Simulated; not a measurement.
# CH5BOSi: one molecule under many settings

How do the results and run time of CH5BOSi respond when the settings are drawn wide?

Program: an electronic-structure code, Gaussian basis. Level of theory: the settings change from run to run. These are calculated values, not measurements.

## (1) The molecule

An earlier PBE0-D4 in a triple-zeta def2 set relaxation fixed the geometry.

SMILES `B1OC[SiH2]1`, 9 atoms, charge 0, spin multiplicity 1.

Atoms are counted from 1 here; the program's logs count them from 0.

Bond lengths: B1–O2 1.357 Å, B1–Si4 2.022 Å, B1–H5 1.194 Å, O2–C3 1.462 Å, C3–Si4 1.921 Å, C3–H6 1.091 Å, C3–H7 1.091 Å, Si4–H8 1.489 Å, Si4–H9 1.489 Å. Angles: O2–B1–Si4 91.5°, O2–B1–H5 121.1°, Si4–B1–H5 147.4°, B1–O2–C3 106.2°, O2–C3–Si4 92.5°, O2–C3–H6 108.9°, O2–C3–H7 108.9°, Si4–C3–H6 117.9°, Si4–C3–H7 117.8°, H6–C3–H7 108.9°, B1–Si4–C3 69.7°, B1–Si4–H8 121.8°, B1–Si4–H9 121.8°, C3–Si4–H8 114.9°, C3–Si4–H9 115.0°, H8–Si4–H9 108.4°.

## (2) RPBE/ANO-RCC-VTZP

Options: multiplicity 3, restricted open-shell orbitals, finite nuclei, the search for lower states set to light.

The input, in.yaml:

```yaml
crystal:
  periodic: [false, false, false]
  atoms:
    - {symbol: B, position_ang: [-0.846590, 0.497843, -1.024404]}
    - {symbol: O, position_ang: [0.472124, 0.818132, -1.045611]}
    - {symbol: C, position_ang: [1.069966, 0.160420, 0.115661]}
    - {symbol: Si, position_ang: [-0.608902, -0.600570, 0.656411]}
    - {symbol: H, position_ang: [-1.592854, 0.901246, -1.864574]}
    - {symbol: H, position_ang: [1.851888, -0.519991, -0.226131]}
    - {symbol: H, position_ang: [1.517462, 0.918586, 0.760741]}
    - {symbol: H, position_ang: [-0.660173, -2.088595, 0.633957]}
    - {symbol: H, position_ang: [-1.114420, -0.133471, 1.976851]}
basis:
  gaussian: {orbitals: ANO-RCC-VTZP, nuclear_model: gaussian}
magnetization: {spin_polarized: false, initial_magnetization: 2}
hamiltonian: {xc: {name: RPBE}}
scf: {lower_state_search: light}
```

Launch:

```sh
> dft run in.yaml --threads 2 --pin off --events-out ev --progress --plain --max-ram 4352MiB
```

Standard output:

```text
Functional definition: RPBE
  name "RPBE"
  cite "Hammer, Hansen & Nørskov, Phys. Rev. B 59, 7413 (1999) doi:10.1103/PhysRevB.59.7413"
  cite "Perdew, Burke & Ernzerhof, Phys. Rev. Lett. 77, 3865 (1996) doi:10.1103/PhysRevLett.77.3865"
  parameter kappa = 0.804
  parameter beta = 0.06672455060314922
  exchange = rpbe_x(kappa = kappa, mu = beta*pi^2/3)
  correlation = pbe_c(beta = beta)
1327 factors; their error is unknown
mean field evaluation 1: about -11727.9773 eV, gradient 5.4e1 eV
mean field evaluation 2: about -11668.5761 eV, gradient 1.5e2 eV
mean field evaluation 4: about -11734.6948 eV, gradient 1.4e1 eV
mean field evaluation 8: about -11735.2077 eV, gradient 2.8e-1 eV
mean field evaluation 16: about -11735.1730 eV, gradient 8.2e-4 eV
mean field evaluation 32: about -11735.0796 eV, gradient 2.2e0 eV
mean field evaluation 64: about -11702.7859 eV, gradient 5.4e1 eV
mean field -11735.17304317 eV, -431.2596549504 hartree, gradient 5.0e-5 eV, S^2 2.000000; 6 other end points of the search recorded, 0 dependent functions left out
reference -11735.17311008 eV, -431.2596574093 hartree; 20, 18 occupied and 174, 176 virtual orbitals, 1327 factors
Total energy: -11735.17311008 eV, -431.2596574093 hartree
Relativity: scalar
```

It took 21 s on 2 threads of Arm Neoverse V1, shared host; peak memory 0.49 GiB.

## (3) SPW92/6-31G

in.yaml, as its differences from that of step 2:

```diff
@@ -13,5 +13,4 @@
 basis:
-  gaussian: {orbitals: ANO-RCC-VTZP, nuclear_model: gaussian}
-magnetization: {spin_polarized: false, initial_magnetization: 2}
-hamiltonian: {xc: {name: RPBE}}
-scf: {lower_state_search: light}
+  gaussian: {orbitals: 6-31G}
+hamiltonian: {xc: {name: SPW92}}
+output: {forces: true}
```

Launched as before.

Standard output:

```text
Functional definition: SPW92
  name "SPW92"
  cite "Dirac, Proc. Camb. Phil. Soc. 26, 376 (1930) doi:10.1017/S0305004100016108"
  cite "Slater, Phys. Rev. 81, 385 (1951) doi:10.1103/PhysRev.81.385"
  cite "Perdew & Wang, Phys. Rev. B 45, 13244 (1992) doi:10.1103/PhysRevB.45.13244"
  exchange = slater_x
  correlation = pw_c
628 factors; integrals over basis functions are off by at most 2.3e-4 eV
mean field evaluation 1: about -11646.9889 eV, gradient 4.5e1 eV
mean field evaluation 2: about -11625.7782 eV, gradient 1.1e2 eV
mean field evaluation 4: about -11651.6791 eV, gradient 8.0e0 eV
mean field evaluation 8: about -11651.8191 eV, gradient 6.4e-1 eV
mean field evaluation 16: about -11651.8205 eV, gradient 1.2e-5 eV
mean field -11651.82052661 eV, -428.1965064652 hartree, gradient 1.2e-5 eV, S^2 0.000000; 0 other end points of the search recorded, 0 dependent functions left out
the calculation of the forces begins
reference -11651.82055550 eV, -428.1965075270 hartree; 19, 19 occupied and 31, 31 virtual orbitals, 628 factors
Total energy: -11651.82055550 eV, -428.1965075270 hartree
Atom 0 at    -0.846590     0.497843    -1.024404 Å, force    -0.883096    -0.107664    -0.141955 eV/Å
Atom 1 at     0.472124     0.818132    -1.045611 Å, force     0.592915     0.659190    -0.759977 eV/Å
Atom 2 at     1.069966     0.160420     0.115661 Å, force     0.618138    -0.054154     0.288278 eV/Å
Atom 3 at    -0.608902    -0.600570     0.656411 Å, force    -0.474977    -0.125872     0.022574 eV/Å
Atom 4 at    -1.592854     0.901246    -1.864574 Å, force    -0.119502     0.026228    -0.078654 eV/Å
Atom 5 at     1.851888    -0.519991    -0.226131 Å, force     0.268741    -0.301007    -0.067806 eV/Å
Atom 6 at     1.517462     0.918586     0.760741 Å, force     0.143865     0.236703     0.301003 eV/Å
Atom 7 at    -0.660173    -2.088595     0.633957 Å, force     0.001967    -0.489607    -0.003518 eV/Å
Atom 8 at    -1.114420    -0.133471     1.976851 Å, force    -0.148051     0.156182     0.440055 eV/Å
Dipole moment:     0.119957    -0.148051     0.256629 e Å
```

Run time: 0.8 s. Hardware: 2 threads of Arm Neoverse V1, shared host.

Largest force 1.168 eV/Å, dipole 1.54 D.

## (4) PBE-QIDH/x2c-TZVPPall

in.yaml, as its differences from that of step 3:

```diff
@@ -13,4 +13,3 @@
 basis:
-  gaussian: {orbitals: 6-31G}
-hamiltonian: {xc: {name: SPW92}}
-output: {forces: true}
+  gaussian: {orbitals: x2c-TZVPPall}
+hamiltonian: {xc: {name: PBE-QIDH}}
```

Same command.

Standard output:

```text
Functional definition: PBE-QIDH
  name "PBE-QIDH"
  cite "Brémond, Sancho-García, Pérez-Jiménez & Adamo, J. Chem. Phys. 141, 031101 (2014) doi:10.1063/1.4890314"
  cite "Perdew, Burke & Ernzerhof, Phys. Rev. Lett. 77, 3865 (1996) doi:10.1103/PhysRevLett.77.3865"
  parameter a = 3^(-1/3)
  parameter c = 1/3
  exchange = (1 - a)*pbe_x + a*exact_x
  correlation = (1 - c)*pbe_c + c*(mp2_os + mp2_ss)
1211 factors; integrals over basis functions are off by at most 9.6e-4 eV
mean field evaluation 1: about -11719.0355 eV, gradient 3.6e1 eV
mean field evaluation 2: about -11719.2252 eV, gradient 3.6e1 eV
mean field evaluation 4: about -11721.9738 eV, gradient 4.4e0 eV
mean field evaluation 8: about -11722.0214 eV, gradient 2.9e-1 eV
mean field evaluation 16: about -11722.0216 eV, gradient 9.0e-5 eV
mean field -11722.02158967 eV, -430.7763479487 hartree, gradient 1.5e-6 eV, S^2 0.000000; 0 other end points of the search recorded, 0 dependent functions left out
8 core orbitals not correlated: weight in the atoms' cores, before any rotation towards them, 1.000 or more for the frozen orbitals, at most 0.000 for the correlated occupied ones
reference -11722.02160277 eV, -430.7763484302 hartree; 11, 11 occupied and 186, 186 virtual orbitals, 1211 factors
second order -19.16700039 eV of doubles, -0.00000000 eV of singles
Total energy: -11728.41060290 eV, -431.0111398544 hartree
Relativity: scalar
```

Run time: 6.5 s. Hardware: 2 threads of Arm Neoverse V1, shared host.

## (5) wB97X-V/STO-3G

Set apart from the defaults: coordinates scaled by 0.96, a point charge of 0.50 e beside it.

The input, in.yaml:

```yaml
crystal:
  periodic: [false, false, false]
  atoms:
    - {symbol: B, position_ang: [-0.812726, 0.477929, -0.983428]}
    - {symbol: O, position_ang: [0.453239, 0.785407, -1.003786]}
    - {symbol: C, position_ang: [1.027167, 0.154003, 0.111034]}
    - {symbol: Si, position_ang: [-0.584546, -0.576548, 0.630154]}
    - {symbol: H, position_ang: [-1.529140, 0.865196, -1.789991]}
    - {symbol: H, position_ang: [1.777812, -0.499191, -0.217086]}
    - {symbol: H, position_ang: [1.456763, 0.881842, 0.730311]}
    - {symbol: H, position_ang: [-0.633766, -2.005052, 0.608599]}
    - {symbol: H, position_ang: [-1.069843, -0.128132, 1.897777]}
basis:
  gaussian: {orbitals: STO-3G, point_charges: [{charge: 0.50, position_ang: [6.721, -0.810, -0.287]}]}
hamiltonian: {xc: {name: wB97X-V}}
```

The command is unchanged.

Standard output:

```text
Functional definition: wB97X-V
  name "wB97X-V"
  cite "Mardirossian & Head-Gordon, Phys. Chem. Chem. Phys. 16, 9904 (2014) doi:10.1039/C3CP54374A"
  cite "Becke, J. Chem. Phys. 107, 8554 (1997) doi:10.1063/1.475007"
  cite "Vydrov & Van Voorhis, J. Chem. Phys. 133, 244103 (2010) doi:10.1063/1.3521275"
  parameter omega = 0.3/bohr
  parameter cx = 0.167
  parameter cx1 = 0.603
  parameter cx2 = 1.194
  parameter css0 = 0.556
  parameter css1 = -0.257
  parameter cos0 = 1.219
  parameter cos1 = -1.850
  parameter b = 6.0
  parameter c = 0.01
  exchange = spin_sum(e_x_unif_sr(omega)*poly(b97_u_x, 1 - cx, cx1, cx2)) + cx*exact_x_sr(omega) + exact_x_lr(omega)
  correlation = spin_sum(e_c_pw_same_spin*poly(b97_u_same, css0, css1))
      + integral(e_c_pw_opposite_spin*poly(b97_u_opposite, cos0, cos1)) + vv10(b, c)
376 factors; integrals over basis functions are off by at most 6.2e-5 eV
153 factors; integrals over basis functions are off by at most 1.8e-6 eV
mean field evaluation 1: about -11575.3097 eV, gradient 1.8e1 eV
mean field evaluation 2: about -11576.1247 eV, gradient 1.4e1 eV
mean field evaluation 4: about -11576.5908 eV, gradient 5.6e-1 eV
mean field evaluation 8: about -11576.5521 eV, gradient 3.5e-3 eV
mean field -11576.55210269 eV, -425.4304429051 hartree, gradient 4.2e-5 eV, S^2 0.000000; 0 other end points of the search recorded, 0 dependent functions left out
reference -11576.55210160 eV, -425.4304428649 hartree; 19, 19 occupied and 10, 10 virtual orbitals, 376 factors
Total energy: -11576.55210160 eV, -425.4304428649 hartree
```

It took 2.6 s on 2 threads of Arm Neoverse V1, shared host.

## (6) RPBE/6-31G

The input, in.yaml:

```yaml
crystal:
  periodic: [false, false, false]
  atoms:
    - {symbol: B, position_ang: [-0.846590, 0.497843, -1.024404]}
    - {symbol: O, position_ang: [0.472124, 0.818132, -1.045611]}
    - {symbol: C, position_ang: [1.069966, 0.160420, 0.115661]}
    - {symbol: Si, position_ang: [-0.608902, -0.600570, 0.656411]}
    - {symbol: H, position_ang: [-1.592854, 0.901246, -1.864574]}
    - {symbol: H, position_ang: [1.851888, -0.519991, -0.226131]}
    - {symbol: H, position_ang: [1.517462, 0.918586, 0.760741]}
    - {symbol: H, position_ang: [-0.660173, -2.088595, 0.633957]}
    - {symbol: H, position_ang: [-1.114420, -0.133471, 1.976851]}
basis:
  gaussian: {orbitals: 6-31G}
hamiltonian: {xc: {name: RPBE}}
output: {forces: true}
```

Launched as before.

Standard output:

```text
Functional definition: RPBE
  name "RPBE"
  cite "Hammer, Hansen & Nørskov, Phys. Rev. B 59, 7413 (1999) doi:10.1103/PhysRevB.59.7413"
  cite "Perdew, Burke & Ernzerhof, Phys. Rev. Lett. 77, 3865 (1996) doi:10.1103/PhysRevLett.77.3865"
  parameter kappa = 0.804
  parameter beta = 0.06672455060314922
  exchange = rpbe_x(kappa = kappa, mu = beta*pi^2/3)
  correlation = pbe_c(beta = beta)
628 factors; integrals over basis functions are off by at most 2.3e-4 eV
mean field evaluation 1: about -11711.6952 eV, gradient 4.3e1 eV
mean field evaluation 2: about -11692.5690 eV, gradient 1.0e2 eV
mean field evaluation 4: about -11715.7703 eV, gradient 7.2e0 eV
mean field evaluation 8: about -11715.8812 eV, gradient 5.4e-1 eV
mean field evaluation 16: about -11715.8822 eV, gradient 1.0e-5 eV
mean field -11715.88218422 eV, -430.5507289598 hartree, gradient 1.0e-5 eV, S^2 0.000000; 0 other end points of the search recorded, 0 dependent functions left out
the calculation of the forces begins
reference -11715.88221435 eV, -430.5507300673 hartree; 19, 19 occupied and 31, 31 virtual orbitals, 628 factors
Total energy: -11715.88221435 eV, -430.5507300673 hartree
Atom 0 at    -0.846590     0.497843    -1.024404 Å, force    -1.798456    -0.122368    -0.429726 eV/Å
Atom 1 at     0.472124     0.818132    -1.045611 Å, force     1.123638     1.321726    -1.546709 eV/Å
Atom 2 at     1.069966     0.160420     0.115661 Å, force     1.392059    -0.311023     0.924940 eV/Å
Atom 3 at    -0.608902    -0.600570     0.656411 Å, force    -0.852065    -0.486581     0.420457 eV/Å
Atom 4 at    -1.592854     0.901246    -1.864574 Å, force    -0.114448     0.012289    -0.056627 eV/Å
Atom 5 at     1.851888    -0.519991    -0.226131 Å, force     0.263063    -0.245620    -0.052503 eV/Å
Atom 6 at     1.517462     0.918586     0.760741 Å, force     0.158710     0.203930     0.255835 eV/Å
Atom 7 at    -0.660173    -2.088595     0.633957 Å, force    -0.008611    -0.520428     0.012589 eV/Å
Atom 8 at    -1.114420    -0.133471     1.976851 Å, force    -0.163891     0.148075     0.471744 eV/Å
Dipole moment:     0.108805    -0.143076     0.245610 e Å
```

It took 1 s on 2 threads of Arm Neoverse V1, shared host.

Largest force 2.324 eV/Å, dipole 1.46 D.

(Continued in part 2 of 2.)
